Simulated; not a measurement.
# Cu: rattled cells, part 2 of 2

Aim: for Cu, compute energies and forces of randomly disturbed cells.

DFT PBEsol, scalar-relativistic, plane waves, PAW. The steps go on from the part before.

### 5 Point rms move = 0.044 Å

input.yaml reads:

```yaml
crystal:
  lattice:
    - [3.615, 0.0, 3.615]
    - [0.0, -3.615, 3.615]
    - [3.615, -3.615, 0.0]
  atoms:
    - { symbol: Cu, position: [-0.0106541428, -0.0012849682, 0.5109307779] }
    - { symbol: Cu, position: [0.0003408088, 0.4955162052, 0.5002779969] }
    - { symbol: Cu, position: [0.5063755822, -0.0013694426, 0.4976538748] }
    - { symbol: Cu, position: [0.5000006075, 0.5066364993, 0.5018186513] }
    - { symbol: Cu, position: [0.0062853569, 0.0016785917, -0.0070570614] }
    - { symbol: Cu, position: [0.0044590024, 0.4966603952, -0.0065050023] }
    - { symbol: Cu, position: [0.5001194334, 0.0115438573, -0.0019187784] }
    - { symbol: Cu, position: [0.4930733515, 0.4906188622, 0.0047995411] }
basis:
  ecutwfc: 420
kpoints:
  mp_grid: { grid: [12, 12, 12] }
hamiltonian:
  xc: pbesol
scf:
  occupations: { method: gaussian, width: 0.15 }
output:
  forces: true
  stress: true
  eigenvalues: true
```

The run is started by

```bash
$ dft run input.yaml --threads 2 --pin off --max-ram 5120MiB --backend cpu --events-out ev --progress --plain --runs-dir out
```

The log of the run:

```text
Warning: RAYON_NUM_THREADS=2 ignored (pool sized by the plan → 2); use --threads N
Engine: dft, aarch64-unknown-linux-gnu
Pseudopotentials: kind: paw
Pseudopotential: Cu, paw, valence charge 19, recommended cutoff 420 eV (normal), Cu.paw
Functional definition: PBEsol
  exchange = pbesol_x
  correlation = pbesol_c
Crystal: 8 atoms, lattice volume = 94.483 Å³
Basis set: ecut = 420 eV, 1837 PW (Γ), exchange–correlation on 72×72×72 points (8 copies of the dense FFT grid, shifted against one another)
Bands: 92, of which v1, the nominal top of the filled ones, is band 76 counted from 1 (75 counted from 0)
Symmetry: 1 space group operations
Space group: P1 (ITA 1), of the structure as read, at distance tolerance 4.6e-5 Å
k-points: 868 of 1728 (time reversal used)
Non-local potential: Cu, projectors of the file, l = 0: 3, l = 1: 2, l = 2: 3, l = 3: 1
PAW form: soft (Blöchl's): semilocal exchange-correlation on the pseudo side does not see the compensation charge
PAW frozen core: Cu, regenerated for the run's functional, and the local potential with it (the file was generated under x = pbe(κ = 0.804, μ = 0.2195149727645171), c = pbe(β = 0.06672455060314922))
PAW one-centre angular grid: Cu, 590 points (default); XC on 64 Gauss nodes
Initial density: superposition of atomic densities (neutral atoms: chi_scale 0, normalization atom), corrected by the library's trained network
Initial wavefunctions: pseudopotential atomic-orbital guess
Functional: x = pbesol(κ = 0.804, μ = 0.12345679012345678), c = pbesol(β = 0.046)
SCF iter   1: F=—  HF=-52710.107499 eV  |F-HF|=—  |Δ(HF+E_count)|=         —  Δρ=2.07e-2  dr2=2.10e-1  ethr=1.77e-3  ⟨swp⟩=4.9  Hψ=255815  notcnv=0  defer=2438
preconditioner: auto → Kerker (q_TF=auto, 2.953 Å⁻¹)  [metal: Δε(μ)=0.007 eV  Ē_g=10.278 eV  σ=0.150 eV  W_gap=0.03  n_scr=50 (ndim 8)  ℏωp=35.8 eV  f_vac=0.000  D(μ)=2.21/eV (n_scr^D=14)]
the mixing steps aren't corrected for partly filled atomic shells, since the memory limit or a GPU had no room for it. The iterations and, of several solutions, the one reached can differ
SCF iter   2: F=—  HF=-52710.085907 eV  |F-HF|=—  |Δ(HF+E_count)|=   2.16e-2  Δρ=1.07e-2  dr2=5.04e-2  ethr=1.38e-4  ⟨swp⟩=2.4  Hψ=148519  notcnv=0  defer=7787
SCF iter   3: F=—  HF=-52710.059536 eV  |F-HF|=—  |Δ(HF+E_count)|=   2.64e-2  Δρ=2.20e-3  dr2=2.95e-3  ethr=3.32e-5  ⟨swp⟩=3.0  Hψ=143139  notcnv=0  defer=7787
SCF iter   4: F=—  HF=-52710.058443 eV  |F-HF|=—  |Δ(HF+E_count)|=   1.09e-3  Δρ=3.77e-4  dr2=4.37e-5  ethr=1.94e-6  ⟨swp⟩=2.0  Hψ=98494  notcnv=0  defer=7787
SCF iter   5: F=—  HF=-52710.058693 eV  |F-HF|=—  |Δ(HF+E_count)|=   2.50e-4  Δρ=9.64e-4  dr2=5.52e-4  ethr=2.88e-8  ⟨swp⟩=2.2  Hψ=140145  notcnv=0  defer=7787
SCF iter   6: F=—  HF=-52710.058610 eV  |F-HF|=—  |Δ(HF+E_count)|=   8.28e-5  Δρ=1.15e-4  dr2=6.93e-6  ethr=2.88e-8  ⟨swp⟩=2.0  Hψ=138496  notcnv=0  defer=7787
SCF iter   7: F=—  HF=-52710.058608 eV  |F-HF|=—  |Δ(HF+E_count)|=   2.39e-6  Δρ=4.84e-5  dr2=1.53e-6  ethr=4.56e-9  ⟨swp⟩=2.0  Hψ=108351  notcnv=0  defer=7787
SCF iter   8: F=—  HF=-52710.058607 eV  |F-HF|=—  |Δ(HF+E_count)|=   2.02e-7  Δρ=2.40e-5  dr2=4.37e-7  ethr=1.01e-9  ⟨swp⟩=2.0  Hψ=108087  notcnv=0  defer=7787
SCF iter   9: F=-52710.058607 eV  HF=-52710.058607 eV  |F-HF|=5.53e-8  |Δ(HF+E_count)|=   6.72e-8  Δρ=7.75e-6  dr2=5.77e-8  ethr=6.58e-11  ⟨swp⟩=6.9  Hψ=357274  notcnv=0
SCF 1 converged in 9 iterations: F = -52710.058607 eV  dr2 = 5.77e-8
SCF converged after 9 iterations
Free energy (F): -52710.058607 eV
Harris-Foulkes:  -52710.058607 eV  (|F-HF|=5.53e-8)
Internal energy: -52710.035772 eV  (E = F + TS)
E sigma→0 (E₀):  -52710.047190 eV
Entropy (-TS):   -0.022835 eV (-2.854 meV/atom)
Fermi energy:    16.590774 eV
--- Per-component energies (eV) ---
  E_band       = -2889.917848
  E_kinetic    = 2400.638120
  E_local      = -32425.993376  (includes V_loc(G=0)·N_el)
  E_nonlocal   = 3132.444629
  E_hartree    = 14260.715932
  E_xc         = -711.937711
  E_vxc        = -922.751819  (∫ρ·V_xc dr)
  E_paw        = -13010.781912  (= ΣΔE_a)
  E_vpaw       = -3595.681863  (= ΣTr[D̂ρ^β])
  E_aug_tail   = 0.002215  (compensation charges beyond the density's cutoff)
  E_ewald      = -26356.773287
  E_core_change = 1.649618  (= ΣΔE_core)
  E_smearing   = -0.022835  (= −TS)
  E_closure    = -0.000000  (closes the sum)
  Σ components = -52710.058607   (vs F -52710.058607, Δ=0.00e0)
--- Forces (eV/Å), atoms counted from 1 ---
  atom   1  Cu    -0.04848051     0.28790699     0.31155283
  atom   2  Cu    -0.04263653    -0.03712129     0.11908847
  atom   3  Cu    -0.00013054    -0.11324610    -0.09454973
  atom   4  Cu    -0.24225313     0.23362071    -0.02637241
  atom   5  Cu     0.18393338    -0.06541763    -0.16147969
  atom   6  Cu    -0.08304499    -0.29992024    -0.20339531
  atom   7  Cu     0.10519267     0.27088743    -0.46016215
  atom   8  Cu     0.12741929    -0.27671296     0.51530953
  max |Σ_I F_I| component: 8.47e-6 eV/Å
--- Stress (GPa, compression-positive) ---
       -6.120095      -0.021353       0.025072
       -0.021353      -6.045978      -0.159083
        0.025072      -0.159083      -6.055096
  P = ⅓ Tr σ = -6.0737 GPa (-60.737 kbar)
--- Band table (eV; the first three rows and the last of 868) ---
  k-point 0: bands = ["-95.6716", "-95.6595", "-95.6575", "-95.6567", "-95.6546", "-95.6525", "-95.6519", "-95.6505", "-53.2465", "-53.2435", "-53.2426", "-53.2420", "-53.2377", "-53.2374", "-53.2369", "-53.1763", "-53.1761", "-53.1759", "-53.1747", "-53.1744", "-53.1740", "-53.1511", "-53.1504", "-53.1501", "-53.1496", "-53.1494", "-53.1488", "-53.1483", "-53.1480", "-53.1329", "-53.1328", "-53.1327", "7.1357", "11.4701", "11.4741", "11.4759", "11.4779", "11.6873", "11.6907", "11.6960", "12.1573", "12.1625", "12.1629", "13.5331", "13.5391", "13.5401", "13.5447", "13.5489", "13.5497", "13.5530", "13.5543", "13.5719", "13.5770", "13.5831", "14.4151", "14.4257", "14.9695", "14.9766", "14.9787", "14.9805", "14.9839", "14.9863", "14.9873", "14.9914", "14.9953", "14.9977", "14.9999", "15.1184", "15.1302", "15.1334", "15.1374", "15.1395", "15.1407", "15.5071", "15.5192", "15.5258", "15.5376", "17.9926", "18.0062", "18.0151", "20.3115", "20.3122", "20.3138", "20.3169", "23.6458", "23.6585", "23.6725", "29.5693", "29.5718", "29.5763", "29.5789", "29.5886"]
  k-point 1: bands = ["-95.6713", "-95.6595", "-95.6576", "-95.6567", "-95.6546", "-95.6526", "-95.6520", "-95.6505", "-53.2458", "-53.2424", "-53.2417", "-53.2407", "-53.2368", "-53.2364", "-53.2360", "-53.1770", "-53.1765", "-53.1758", "-53.1748", "-53.1741", "-53.1738", "-53.1522", "-53.1510", "-53.1507", "-53.1501", "-53.1498", "-53.1492", "-53.1485", "-53.1482", "-53.1347", "-53.1332", "-53.1330", "7.1992", "11.4334", "11.5008", "11.5061", "11.5092", "11.7072", "11.7102", "11.7160", "12.1737", "12.1788", "12.1823", "13.5120", "13.5209", "13.5261", "13.5476", "13.5570", "13.5608", "13.5658", "13.5718", "13.5760", "13.5868", "13.5951", "14.4097", "14.4204", "14.6593", "14.6921", "14.7142", "14.9396", "14.9568", "14.9621", "14.9750", "14.9781", "14.9931", "14.9967", "14.9997", "15.0503", "15.0581", "15.0632", "15.1220", "15.1253", "15.1280", "15.2096", "15.8019", "15.8203", "15.8384", "17.9688", "17.9849", "17.9965", "20.3752", "20.3823", "20.3914", "20.7808", "23.8402", "23.8567", "23.8727", "29.0858", "29.0905", "29.1014", "29.6618", "29.6732"]
  k-point 2: bands = ["-95.6706", "-95.6596", "-95.6577", "-95.6566", "-95.6545", "-95.6528", "-95.6522", "-95.6508", "-53.2436", "-53.2400", "-53.2393", "-53.2359", "-53.2341", "-53.2337", "-53.2334", "-53.1793", "-53.1779", "-53.1765", "-53.1738", "-53.1731", "-53.1728", "-53.1558", "-53.1542", "-53.1524", "-53.1516", "-53.1512", "-53.1507", "-53.1480", "-53.1478", "-53.1400", "-53.1339", "-53.1338", "7.3883", "11.2934", "11.5888", "11.5950", "11.5995", "11.7655", "11.7680", "11.7748", "12.2220", "12.2292", "12.2361", "13.4422", "13.4544", "13.4624", "13.5227", "13.5715", "13.5823", "13.6168", "13.6217", "13.6320", "13.6352", "13.6452", "14.2337", "14.2747", "14.2995", "14.3966", "14.4072", "14.5668", "14.7786", "14.8070", "14.8162", "14.8937", "14.8992", "14.9179", "14.9246", "14.9340", "14.9999", "15.0027", "15.0064", "15.0980", "15.1002", "15.1043", "16.2559", "16.2694", "16.2822", "17.9107", "17.9300", "17.9443", "20.5865", "20.6010", "20.6170", "21.9250", "24.3967", "24.4194", "24.4391", "28.0046", "28.0093", "28.0207", "29.9335", "29.9444"]
  k-point 867: bands = ["-95.6660", "-95.6632", "-95.6570", "-95.6556", "-95.6546", "-95.6533", "-95.6530", "-95.6519", "-53.2288", "-53.2272", "-53.2255", "-53.2240", "-53.2230", "-53.2226", "-53.1970", "-53.1871", "-53.1847", "-53.1813", "-53.1776", "-53.1768", "-53.1738", "-53.1697", "-53.1650", "-53.1632", "-53.1617", "-53.1610", "-53.1606", "-53.1591", "-53.1423", "-53.1411", "-53.1403", "-53.1396", "9.2096", "9.3153", "12.0901", "12.0967", "12.1199", "12.1363", "12.1579", "12.1671", "12.6588", "12.6760", "12.6955", "12.7354", "12.7505", "12.7815", "13.2710", "13.3433", "13.5422", "13.5646", "13.5767", "13.5832", "13.5944", "13.6093", "13.7287", "13.7501", "13.7536", "13.7556", "14.1602", "14.2024", "14.2146", "14.2474", "14.2564", "14.3116", "14.4670", "14.5056", "14.5180", "14.5589", "15.0250", "15.0288", "15.0363", "15.0395", "15.0452", "15.0498", "17.4246", "17.4654", "17.5034", "17.5076", "17.5463", "17.5902", "23.0800", "23.1492", "23.2384", "23.2426", "23.3341", "23.4026", "28.7181", "28.9594", "28.9810", "29.0370", "29.0876", "29.1291"]
```

Wall time 9.1 min (2 threads of Arm Neoverse V1, shared host); peak memory 4.5 GiB.

### 6 At rms move = 0.101 Å

input.yaml reads:

```yaml
crystal:
  lattice:
    - [3.5883739983, 0.2090740083, 3.6720564865]
    - [-0.0442441984, -3.2995880024, 3.5072266767]
    - [3.3122368536, -3.1882806675, 0.0670631365]
  atoms:
    - { symbol: Cu, position: [0.0218081094, -0.0087922393, 0.4825695173] }
    - { symbol: Cu, position: [-0.0053632728, 0.5072252428, 0.4952552818] }
    - { symbol: Cu, position: [0.4987489712, -0.0043973186, 0.503098181] }
    - { symbol: Cu, position: [0.4933392137, 0.5034830956, 0.5271889926] }
    - { symbol: Cu, position: [-0.011047594, 0.0078041603, 0.0138679834] }
    - { symbol: Cu, position: [0.0045282838, 0.4970768557, 0.0119383574] }
    - { symbol: Cu, position: [0.5235660659, -0.0053453075, -0.0242918101] }
    - { symbol: Cu, position: [0.4744202227, 0.5029455111, -0.0096265036] }
basis:
  ecutwfc: 420
kpoints:
  mp_grid: { grid: [12, 12, 12] }
hamiltonian:
  xc: pbesol
scf:
  occupations: { method: gaussian, width: 0.15 }
output:
  forces: true
  stress: true
  eigenvalues: true
  write_density: true
  write_potential: true
  elf: true
  volumetric_format: npy
```

The run is started by

```bash
$ dft run input.yaml --threads 2 --pin off --max-ram 5120MiB --backend cpu --events-out ev --progress --plain --runs-dir out
```

The log of the run:

```text
Warning: RAYON_NUM_THREADS=2 ignored (pool sized by the plan → 2); use --threads N
[... 6 set-up lines as earlier in the session ...]
Crystal: 8 atoms, lattice volume = 82.411 Å³
Basis set: ecut = 420 eV, 1603 PW (Γ), exchange–correlation on 72×72×64 points (8 copies of the dense FFT grid, shifted against one another)
Bands: 92, of which v1, the nominal top of the filled ones, is band 76 counted from 1 (75 counted from 0)
[... 1 set-up line as earlier in the session ...]
Space group: P1 (ITA 1), of the structure as read, at distance tolerance 4.4e-5 Å
k-points: 868 of 1728 (time reversal used)
[... 7 set-up lines as earlier in the session ...]
SCF iter   1: F=—  HF=-52708.632094 eV  |F-HF|=—  |Δ(HF+E_count)|=         —  Δρ=2.06e-2  dr2=1.75e-1  ethr=1.77e-3  ⟨swp⟩=5.0  Hψ=263062  notcnv=0  defer=2568
preconditioner: auto → Kerker (q_TF=auto, 3.021 Å⁻¹)  [metal: Δε(μ)=0.004 eV  Ē_g=11.515 eV  σ=0.150 eV  W_gap=0.01  n_scr=42 (ndim 8)  ℏωp=38.4 eV  f_vac=0.000  D(μ)=2.39/eV (n_scr^D=14)]
SCF iter   2: F=—  HF=-52708.592018 eV  |F-HF|=—  |Δ(HF+E_count)|=   4.01e-2  Δρ=2.40e-3  dr2=2.73e-3  ethr=1.15e-4  ⟨swp⟩=2.0  Hψ=131987  notcnv=0  defer=7269
SCF iter   3: F=—  HF=-52708.590281 eV  |F-HF|=—  |Δ(HF+E_count)|=   1.74e-3  Δρ=2.37e-3  dr2=2.80e-3  ethr=1.80e-6  ⟨swp⟩=2.0  Hψ=106915  notcnv=0  defer=7269
SCF iter   4: F=—  HF=-52708.589193 eV  |F-HF|=—  |Δ(HF+E_count)|=   1.09e-3  Δρ=2.15e-4  dr2=1.41e-5  ethr=1.80e-6  ⟨swp⟩=2.0  Hψ=93768  notcnv=0  defer=7269
SCF iter   5: F=—  HF=-52708.589307 eV  |F-HF|=—  |Δ(HF+E_count)|=   1.14e-4  Δρ=5.60e-5  dr2=2.06e-6  ethr=9.25e-9  ⟨swp⟩=2.0  Hψ=138105  notcnv=0  defer=7269
SCF iter   6: F=—  HF=-52708.589307 eV  |F-HF|=—  |Δ(HF+E_count)|=   1.85e-7  Δρ=4.06e-5  dr2=8.25e-7  ethr=1.36e-9  ⟨swp⟩=2.0  Hψ=112049  notcnv=0  defer=7269
SCF iter   7: F=—  HF=-52708.589306 eV  |F-HF|=—  |Δ(HF+E_count)|=   2.07e-7  Δρ=9.68e-6  dr2=1.07e-7  ethr=5.43e-10  ⟨swp⟩=2.0  Hψ=113229  notcnv=0  defer=7269
```

Wall time 6.5 min (2 threads of Arm Neoverse V1, shared host).

Time ran out before the run ended; nothing from it is used below.

### 7 Results of the scan

All points in order; energies are free energies above the reference cell:

```
rms move (Å)  ΔE (meV/atom)  largest force (eV/Å)  shortest distance (Å)  pressure (GPa)
       0.000            0.0                  0.00                   2.56            -6.5
       0.044            7.5                  0.60                   2.45            -6.1
       0.083           55.0                  1.26                   2.29             2.6
```

### 8 Summary of results

The summary covers parts 1 to 2.

| quantity | value |
| --- | --- |
| costliest cell | 55.0 meV/atom at an rms move of 0.083 Å |

In words: The cost runs from 7.5 to 55.0 meV/atom. Energy over the square of the rms move lies between 4.0 and 7.9 eV/Å² per atom; a harmonic solid under isotropic random moves would keep it roughly constant, while strain and close contacts change it.
